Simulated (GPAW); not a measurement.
# Y2H2C (P-3m1) in GPAW: convergence with smearing width (eV)

Aim: find how far smearing width (eV) must go before the results for Y2H2C settle, at r2SCAN. This setting moves, with any that are tied to it; all else stays.

Everything below comes from runs of GPAW 26.7.0. Logs are shortened: lines on timing, memory, paths and dates and some standing lists are left out, and cuts for length are marked. The log counts tension as positive stress, the text compression.

### Step 1. The structure

The structure is trigonal, space group P-3m1 (No. 164). Conventional cell: a = 3.656 Å, b = 3.656 Å, c = 5.997 Å, α = 90.00°, β = 90.00°, γ = 120.00°. Around Y (site symmetry 3m) lie 4 H at 2.28 to 2.33 Å and 3 C at 2.51 Å. C (site symmetry -3m) is surrounded by 6 Y at 2.51 Å. H (site symmetry 3m) is surrounded by 4 Y at 2.28 to 2.33 Å and 3 H at 2.47 Å.

### Step 2. With smearing width (eV) 0.5

The input, run.py:

```python
from ase.dft.bandgap import bandgap
from ase.io import read, write
from ase.units import GPa
from gpaw import GPAW, PW

atoms = read('Y2H2C.xyz')

calc = GPAW(mode=PW(800),
            xc='MGGA_X_R2SCAN+MGGA_C_R2SCAN',
            kpts={'size': (5, 5, 3), 'gamma': True},
            occupations={'name': 'methfessel-paxton', 'order': 0, 'width': 0.5},
            nbands=30,
            convergence={'density': 1e-05, 'energy': 1e-05},
            maxiter=100,
            txt='gpaw.txt')
atoms.calc = calc
energy = atoms.get_potential_energy()
forces = atoms.get_forces()
stress = atoms.get_stress()
calc.write('gs.gpw')
write('result.traj', atoms)
print(f'Energy: {energy:.6f} eV')
print('Forces (eV/A):')
print(forces.round(4))
print('Stress (GPa):', (stress / GPa).round(3))
print('Fermi level:', round(calc.get_fermi_level(), 4), 'eV')
print(f'Gap: {bandgap(calc)[0]:.4f} eV, direct: {bandgap(calc, direct=True)[0]:.4f} eV')
```

The input, Y2H2C.xyz:

```xyz
5
Lattice="3.6556000000 0.0000000000 0.0000000000 -1.8278000000 3.1658424661 0.0000000000 0.0000000000 0.0000000000 5.9973000000" Properties=species:S:1:pos:R:3 pbc="T T T"
Y      1.8278000002      1.0552808219      4.6389115500
Y     -0.0000000002      2.1105616442      1.3583884500
C      0.0000000000      0.0000000000      0.0000000000
H      1.8278000002      1.0552808219      2.3569389000
H     -0.0000000002      2.1105616442      3.6403611000
```

Potentials or basis: GPAW PAW data sets (gpaw-data 1.2.1), pw.

The run is started by

```console
$ OMP_NUM_THREADS=1 python run.py
```

Wall time 79 s (1 thread of Arm Neoverse V1, shared host); peak memory 0.31 GiB.

Results:

- Free energy: -52.0383 eV
- Pressure: 0.1 GPa
- Largest force: 0.115 eV/Å
- Band gap on the k mesh: none (metal or under the smearing width)

### Step 3. With smearing width (eV) 0.3

run.py, as its differences from that of step 2:

```diff
@@ -10,3 +10,3 @@
             kpts={'size': (5, 5, 3), 'gamma': True},
-            occupations={'name': 'methfessel-paxton', 'order': 0, 'width': 0.5},
+            occupations={'name': 'methfessel-paxton', 'order': 0, 'width': 0.3},
             nbands=30,
```

Y2H2C.xyz is that of step 2.

Potentials or basis: GPAW PAW data sets (gpaw-data 1.2.1), pw.

The run is started by

```console
$ OMP_NUM_THREADS=1 python run.py
```

Run time: 79 s. Hardware: 1 thread of Arm Neoverse V1, shared host; peak memory 0.31 GiB.

What came out:

* Free energy: -52.0186 eV
* Pressure: 0.1 GPa
* Largest force: 0.235 eV/Å
* Band gap on the k mesh: none (metal or under the smearing width)

### Step 4. With smearing width (eV) 0.2

run.py, as its differences from that of step 3:

```diff
@@ -10,3 +10,3 @@
             kpts={'size': (5, 5, 3), 'gamma': True},
-            occupations={'name': 'methfessel-paxton', 'order': 0, 'width': 0.3},
+            occupations={'name': 'methfessel-paxton', 'order': 0, 'width': 0.2},
             nbands=30,
```

Y2H2C.xyz is that of step 3.

The run is started by

```console
$ OMP_NUM_THREADS=1 python run.py
```

Wall time 77 s (1 thread of Arm Neoverse V1, shared host); peak memory 0.31 GiB.

It converged, with:

```yaml
Free_energy: -52.0150 eV
Pressure: 0.1 GPa
Largest_force: 0.242 eV/Å
Band_gap_on_the_k_mesh: none (metal or under the smearing width)
```

### Step 5. With smearing width (eV) 0.15

run.py, as its differences from that of step 4:

```diff
@@ -10,3 +10,3 @@
             kpts={'size': (5, 5, 3), 'gamma': True},
-            occupations={'name': 'methfessel-paxton', 'order': 0, 'width': 0.2},
+            occupations={'name': 'methfessel-paxton', 'order': 0, 'width': 0.15},
             nbands=30,
```

Y2H2C.xyz is that of step 4.

The run is started by

```console
$ OMP_NUM_THREADS=1 python run.py
```

Wall time 79 s (1 thread of Arm Neoverse V1, shared host); peak memory 0.31 GiB.

The run converged. Its results:

```
Free energy            : -52.0134 eV
Pressure               : 0.1 GPa
Largest force          : 0.241 eV/Å
Band gap on the k mesh : none (metal or under the smearing width)
```

### Step 6. With smearing width (eV) 0.1

run.py, as its differences from that of step 5:

```diff
@@ -10,3 +10,3 @@
             kpts={'size': (5, 5, 3), 'gamma': True},
-            occupations={'name': 'methfessel-paxton', 'order': 0, 'width': 0.15},
+            occupations={'name': 'methfessel-paxton', 'order': 0, 'width': 0.1},
             nbands=30,
```

Y2H2C.xyz is that of step 5.

Potentials or basis: GPAW PAW data sets (gpaw-data 1.2.1), pw.

The run is started by

```console
$ OMP_NUM_THREADS=1 python run.py
```

Wall time 77 s (1 thread of Arm Neoverse V1, shared host); peak memory 0.31 GiB.

It converged, with:

```
Free energy            : -52.0118 eV
Pressure               : 0.1 GPa
Largest force          : 0.240 eV/Å
Band gap on the k mesh : none (metal or under the smearing width)
```

### Step 7. With smearing width (eV) 0.05

run.py, as its differences from that of step 6:

```diff
@@ -10,3 +10,3 @@
             kpts={'size': (5, 5, 3), 'gamma': True},
-            occupations={'name': 'methfessel-paxton', 'order': 0, 'width': 0.1},
+            occupations={'name': 'methfessel-paxton', 'order': 0, 'width': 0.05},
             nbands=30,
```

Y2H2C.xyz is that of step 6.

The run is started by

```console
$ OMP_NUM_THREADS=1 python run.py
```

Run time: 78 s. Hardware: 1 thread of Arm Neoverse V1, shared host; peak memory 0.32 GiB.

It converged, with:

```yaml
Free_energy: -52.0104 eV
Pressure: 0.1 GPa
Largest_force: 0.239 eV/Å
Band_gap_on_the_k_mesh: none (metal or under the smearing width)
```

### Step 8. With smearing width (eV) 0.025

run.py, as its differences from that of step 7:

```diff
@@ -10,3 +10,3 @@
             kpts={'size': (5, 5, 3), 'gamma': True},
-            occupations={'name': 'methfessel-paxton', 'order': 0, 'width': 0.05},
+            occupations={'name': 'methfessel-paxton', 'order': 0, 'width': 0.025},
             nbands=30,
```

Y2H2C.xyz is that of step 7.

The run is started by

```console
$ OMP_NUM_THREADS=1 python run.py
```

Wall time 77 s (1 thread of Arm Neoverse V1, shared host); peak memory 0.32 GiB.

It converged, with:

```yaml
Free_energy: -52.0097 eV
Pressure: 0.1 GPa
Largest_force: 0.239 eV/Å
Band_gap_on_the_k_mesh: none (metal or under the smearing width)
```

### Step 9. With smearing width (eV) 0.01

run.py, as its differences from that of step 8:

```diff
@@ -10,3 +10,3 @@
             kpts={'size': (5, 5, 3), 'gamma': True},
-            occupations={'name': 'methfessel-paxton', 'order': 0, 'width': 0.025},
+            occupations={'name': 'methfessel-paxton', 'order': 0, 'width': 0.01},
             nbands=30,
```

Y2H2C.xyz is that of step 8.

Potentials or basis: GPAW PAW data sets (gpaw-data 1.2.1), pw.

The run is started by

```console
$ OMP_NUM_THREADS=1 python run.py
```

gpaw.txt:

```text
__  _  _
 | _ |_)|_||  |
 |__||  | ||/\| - 26.7.0

Input parameters:
  mode=PW(ecut=800.0),
  convergence={'density': 1e-05, 'energy': 1e-05},
  kpts=MonkhorstPack(size=(5, 5, 3), gamma=True),
  maxiter=100,
  nbands=30,
  occupations=Occupations(name='methfessel-paxton', order=0, width=0.01),
  xc=XC(name='MGGA_X_R2SCAN+MGGA_C_R2SCAN')

Diagonalizing LCAO Hamiltonian
Converting LCAO to pw mode

        H   Y

            H
        Y

       C

Atoms  # Å, Bohr magnetons
|   | symbol |         x |        y |        z |    initial magnetic moments |
|---|--------|-----------|----------|----------|-----------------------------|
| 0 |      Y |  1.827800 | 1.055281 | 4.638912 | ( 0.0000,  0.0000,  0.0000) |
| 1 |      Y | -0.000000 | 2.110562 | 1.358388 | ( 0.0000,  0.0000,  0.0000) |
| 2 |      C |  0.000000 | 0.000000 | 0.000000 | ( 0.0000,  0.0000,  0.0000) |
| 3 |      H |  1.827800 | 1.055281 | 2.356939 | ( 0.0000,  0.0000,  0.0000) |
| 4 |      H | -0.000000 | 2.110562 | 3.640361 | ( 0.0000,  0.0000,  0.0000) |

Unit cell  # Å
| periodic |         x |        y |        z |  lengths |     angles |
|----------|-----------|----------|----------|----------|------------|
|      yes |  3.655600 | 0.000000 | 0.000000 | 3.655600 |  90.000000 |
|      yes | -1.827800 | 3.165842 | 0.000000 | 3.655600 |  90.000000 |
|      yes |  0.000000 | 0.000000 | 5.997300 | 5.997300 | 120.000000 |

Number of symmetries: 12
Symmetry operations  # r_c * U_cc + t_c -> r_c
|    | kind |            matrix            |
|----|------|------------------------------|
|  0 |  σ   |  1, 1, 0,  0,-1, 0,  0, 0, 1 |
|  1 |  S6  |  1, 1, 0, -1, 0, 0,  0, 0,-1 |
|  2 |  E   |  1, 0, 0,  0, 1, 0,  0, 0, 1 |
|  3 |  C2  |  1, 0, 0, -1,-1, 0,  0, 0,-1 |
|  4 |  C2  |  0, 1, 0,  1, 0, 0,  0, 0,-1 |
|  5 |  C3  |  0, 1, 0, -1,-1, 0,  0, 0, 1 |
|  6 |  S6  |  0,-1, 0,  1, 1, 0,  0, 0,-1 |
|  7 |  σ   |  0,-1, 0, -1, 0, 0,  0, 0, 1 |
|  8 |  σ   | -1, 0, 0,  1, 1, 0,  0, 0, 1 |
|  9 |  i   | -1, 0, 0,  0,-1, 0,  0, 0,-1 |
| 10 |  C3  | -1,-1, 0,  1, 0, 0,  0, 0, 1 |
| 11 |  C2  | -1,-1, 0,  0, 1, 0,  0, 0,-1 |

BZ-sampling:
  Number of BZ points: 75
  Number of IBZ points: 12

  Monkhorst-Pack size: [5, 5, 3]
  Monkhorst-Pack shift: [0, 0, 0]

K-points  # in reciprocal-cell coordinates
|     |                                coordinates |     weight |
|-----|--------------------------------------------|------------|
|   0 | (  0.00000000,   0.00000000,   0.00000000) | 0.01333333 |
|   1 | (  0.00000000,   0.00000000,   0.33333333) | 0.02666667 |
|   2 | (  0.20000000,   0.00000000,  -0.33333333) | 0.08000000 |
|   3 | (  0.20000000,   0.00000000,   0.00000000) | 0.08000000 |
|   4 | (  0.20000000,   0.00000000,   0.33333333) | 0.08000000 |
|   5 | (  0.40000000,  -0.20000000,   0.00000000) | 0.08000000 |
|   6 | (  0.40000000,  -0.20000000,   0.33333333) | 0.16000000 |
|   7 | (  0.40000000,   0.00000000,  -0.33333333) | 0.08000000 |
|   8 | (  0.40000000,   0.00000000,   0.00000000) | 0.08000000 |
|   9 | (  0.40000000,   0.00000000,   0.33333333) | 0.08000000 |
| ... |                                            |            |
|  11 | (  0.40000000,   0.40000000,   0.33333333) | 0.16000000 |

Plane wave coefficients: 3597
Cutoff: 800.0 eV

Spin-components: 1 (collinear spins)
Bands:           30
Projectors:      23
Spin-degeneracy: 2
Datatype:        complex128

Parallelization:
  kpt:    1
  domain: 1
  band:   1

Density:
  Valence electrons: 28.0
  Components: 1
  Grid points: [24 24 40]
  Charge: 0.0  # |e|

Potential:
  Grid points: [24 24 40]

species:
  Y:
    name:    Yttrium
    Z:       39.0
    valence: 11
    core:    28
    charge:  0.0  # [|e|]
    compensation charges:
      type: gauss
      rc: 0.40  # [Å]
      lmax: 2
    cutoffs:
      filter: 2.39  # [Å]
      core: 1.70  # [Å]
    projectors
    | kind |    occ | energy [eV] | rcut [Å] |
    |------|--------|-------------|----------|
    |   4s |  2.000 |     -47.973 |    1.328 |
    |   5s |  2.000 |      -4.101 |    1.328 |
    |   4p |  6.000 |     -27.921 |    1.318 |
    |   5p |  0.000 |      -1.441 |    1.318 |
    |   4d |  1.000 |      -2.517 |    1.286 |
    |    d |        |      24.695 |    1.286 |

    Using partial waves for Y as LCAO basis

  C:
    name:    Carbon
    Z:       6.0
    valence: 4
    core:    2
    charge:  0.0  # [|e|]
    compensation charges:
      type: gauss
      rc: 0.20  # [Å]
      lmax: 2
    cutoffs:
      filter: 1.14  # [Å]
      core: 1.14  # [Å]
    projectors
    | kind |    occ | energy [eV] | rcut [Å] |
    |------|--------|-------------|----------|
    |   2s |  2.000 |     -13.751 |    0.635 |
    |   2p |  2.000 |      -5.284 |    0.635 |
    |    s |        |      13.461 |    0.635 |
    |    p |        |      21.927 |    0.635 |
    |    d |        |       0.000 |    0.635 |

    Using partial waves for C as LCAO basis

  H:
    name:    Hydrogen
    Z:       1.0
    valence: 1
    core:    0
    charge:  0.0  # [|e|]
    compensation charges:
      type: gauss
      rc: 0.15  # [Å]
      lmax: 2
    cutoffs:
      filter: 0.85  # [Å]
      core: 0.53  # [Å]
    projectors
    | kind |    occ | energy [eV] | rcut [Å] |
    |------|--------|-------------|----------|
    |   1s |  1.000 |      -6.494 |    0.476 |
    |    s |        |      20.717 |    0.476 |
    |    p |        |       0.000 |    0.476 |

    Using partial waves for H as LCAO basis

Reference energy: -185235.376305  # eV

eigensolver:
  PPCG
  Converge bands: occupied
  niter=2

density mixing:
  MSR1-Mixer
  Pratt-step length: 0.05
  Maximum mixing coefficient: 0.75
  Old densities: 10
  SVD Regularization: 0.005
  Good broyden scale: 1.0
  Trust region scale: 1.0
  Backstep threshold: 4.0
  History deletion threshold: 6.0
  Fourier metric: weight=20.0, sigma=0.015

occupation numbers:
  Methfessel-Paxton:
    width: 0.0100  # eV
    order: 0

poisson solver:
  ecut: 6400.0  # eV

xc functional:
  name: MGGA_X_R2SCAN+MGGA_C_R2SCAN with 2 nearest neighbor stencil

convergence criteria:
[... 6 lines left out ...]
|iter     | |      energy | eigst |  dens |
|---------|-|-------------|-------|-------|
|iter:   1| |  -62.305056 | -0.17 |       |
|iter:   2| |  -54.086581 | -1.35 | -0.82 |
|iter:   3| |  -54.345228 | -0.72 | -0.84 |
|iter:   4| |  -52.169058 | -0.86 | -0.95 |
|iter:   5| |  -51.999503 | -2.39 | -1.54 |
|iter:   6| |  -52.010241 | -2.97 | -1.84 |
|iter:   7| |  -52.008972 | -3.90 | -2.41 |
|iter:   8| |  -52.009126 | -4.74 | -2.88 |
|iter:   9| |  -52.009129c| -6.18 | -3.60 |
|iter:  10| |  -52.009129c| -7.20 | -4.10 |
|iter:  11| |  -52.009129c| -7.46c| -4.78 |
|iter:  12| |  -52.009129c| -7.97c| -5.16c|

Converged in 12 steps
Energy contributions relative to reference atoms: (reference = -185235.376305)

Energy contributions:
  Kinetic:          15.634351
  Coulomb:         -15.866897
  Zero:             -0.636590
  External:          0.000000
  Xc:              -51.139852
  Entropy:          -0.000283
  Spinorbit:         0.000000
  ----------------------------
  Free energy:     -52.009270
  Extrapolated:    -52.009129

dipole moment: (-3.640238, -6.305076, -11.944193)  # |e|*Ang

Fermi level: 6.807
Eigenvalues  # (at kpt = [0.000, 0.000, 0.000])
| band index |      eig [eV] | occ [0-2] |
|------------|---------------|-----------|
|          0 |       -36.455 |     2.000 |
|        ... |               |           |
|          5 |       -15.577 |     2.000 |
|          6 |       -15.577 |     2.000 |
|          7 |       -15.576 |     2.000 |
|          8 |        -2.848 |     2.000 |
|          9 |         1.162 |     2.000 |
|         10 |         2.247 |     2.000 |
[... 8 lines left out ...]
|         19 |        11.402 |     0.000 |
|         20 |        11.402 |     0.000 |
|        ... |               |           |
|         29 |        20.015 |     0.000 |

No gap
No difference between direct/indirect transitions

Forces  # eV/Ang
|        x |        y |        z |
|----------|----------|----------|
|  0.00000 |  0.00000 |  0.23949 |  # Y    0
|  0.00000 |  0.00000 | -0.23949 |  # Y    1
| -0.00000 |  0.00000 |  0.00000 |  # C    2
|  0.00000 | -0.00000 | -0.08720 |  # H    3
| -0.00000 |  0.00000 |  0.08720 |  # H    4

Stress tensor  # eV/Ang^3
|         x |         y |        z |
|-----------|-----------|----------|
| -0.001802 |  0.000000 | 0.000000 |
|  0.000000 | -0.001802 | 0.000000 |
|  0.000000 |  0.000000 | 0.001716 |

# Writing to gs.gpw (mode='')
```

It took 78 s on 1 thread of Arm Neoverse V1, shared host; peak memory 0.31 GiB.

Results:

- Free energy: -52.0093 eV
- Pressure: 0.1 GPa
- Largest force: 0.239 eV/Å
- Band gap on the k mesh: none (metal or under the smearing width)

### Step 10. The series at a glance

```
smearing width (eV)  energy less the tightest run, at zero smearing (meV/atom)  largest force (eV/Å)  SCF cycles  CPU time (s)  peak memory (GiB)
                0.5                                                       2.68                 0.115          12            79               0.31
                0.3                                                      -0.62                 0.235          12            79               0.31
                0.2                                                      -0.52                 0.242          12            77               0.31
               0.15                                                      -0.38                 0.241          12            79               0.31
                0.1                                                      -0.24                 0.240          12            77               0.31
               0.05                                                      -0.11                 0.239          12            78               0.32
              0.025                                                      -0.04                 0.239          12            77               0.32
               0.01                                                       0.00                 0.239          12            78               0.31
```

Against the tightest run, the energy stays within 1 meV/atom from 0.3 on; the largest force stays within 0.005 eV/Å from 0.3 on. Narrower smearing needs a denser k mesh, so at a fixed mesh the narrowest width isn't the most accurate. The tightest run that finished is the yardstick and may itself not be fully converged.

Caveats: all runs use coarse meshes; the PAW data sets were made with another functional, which shifts forces and pressure a little.
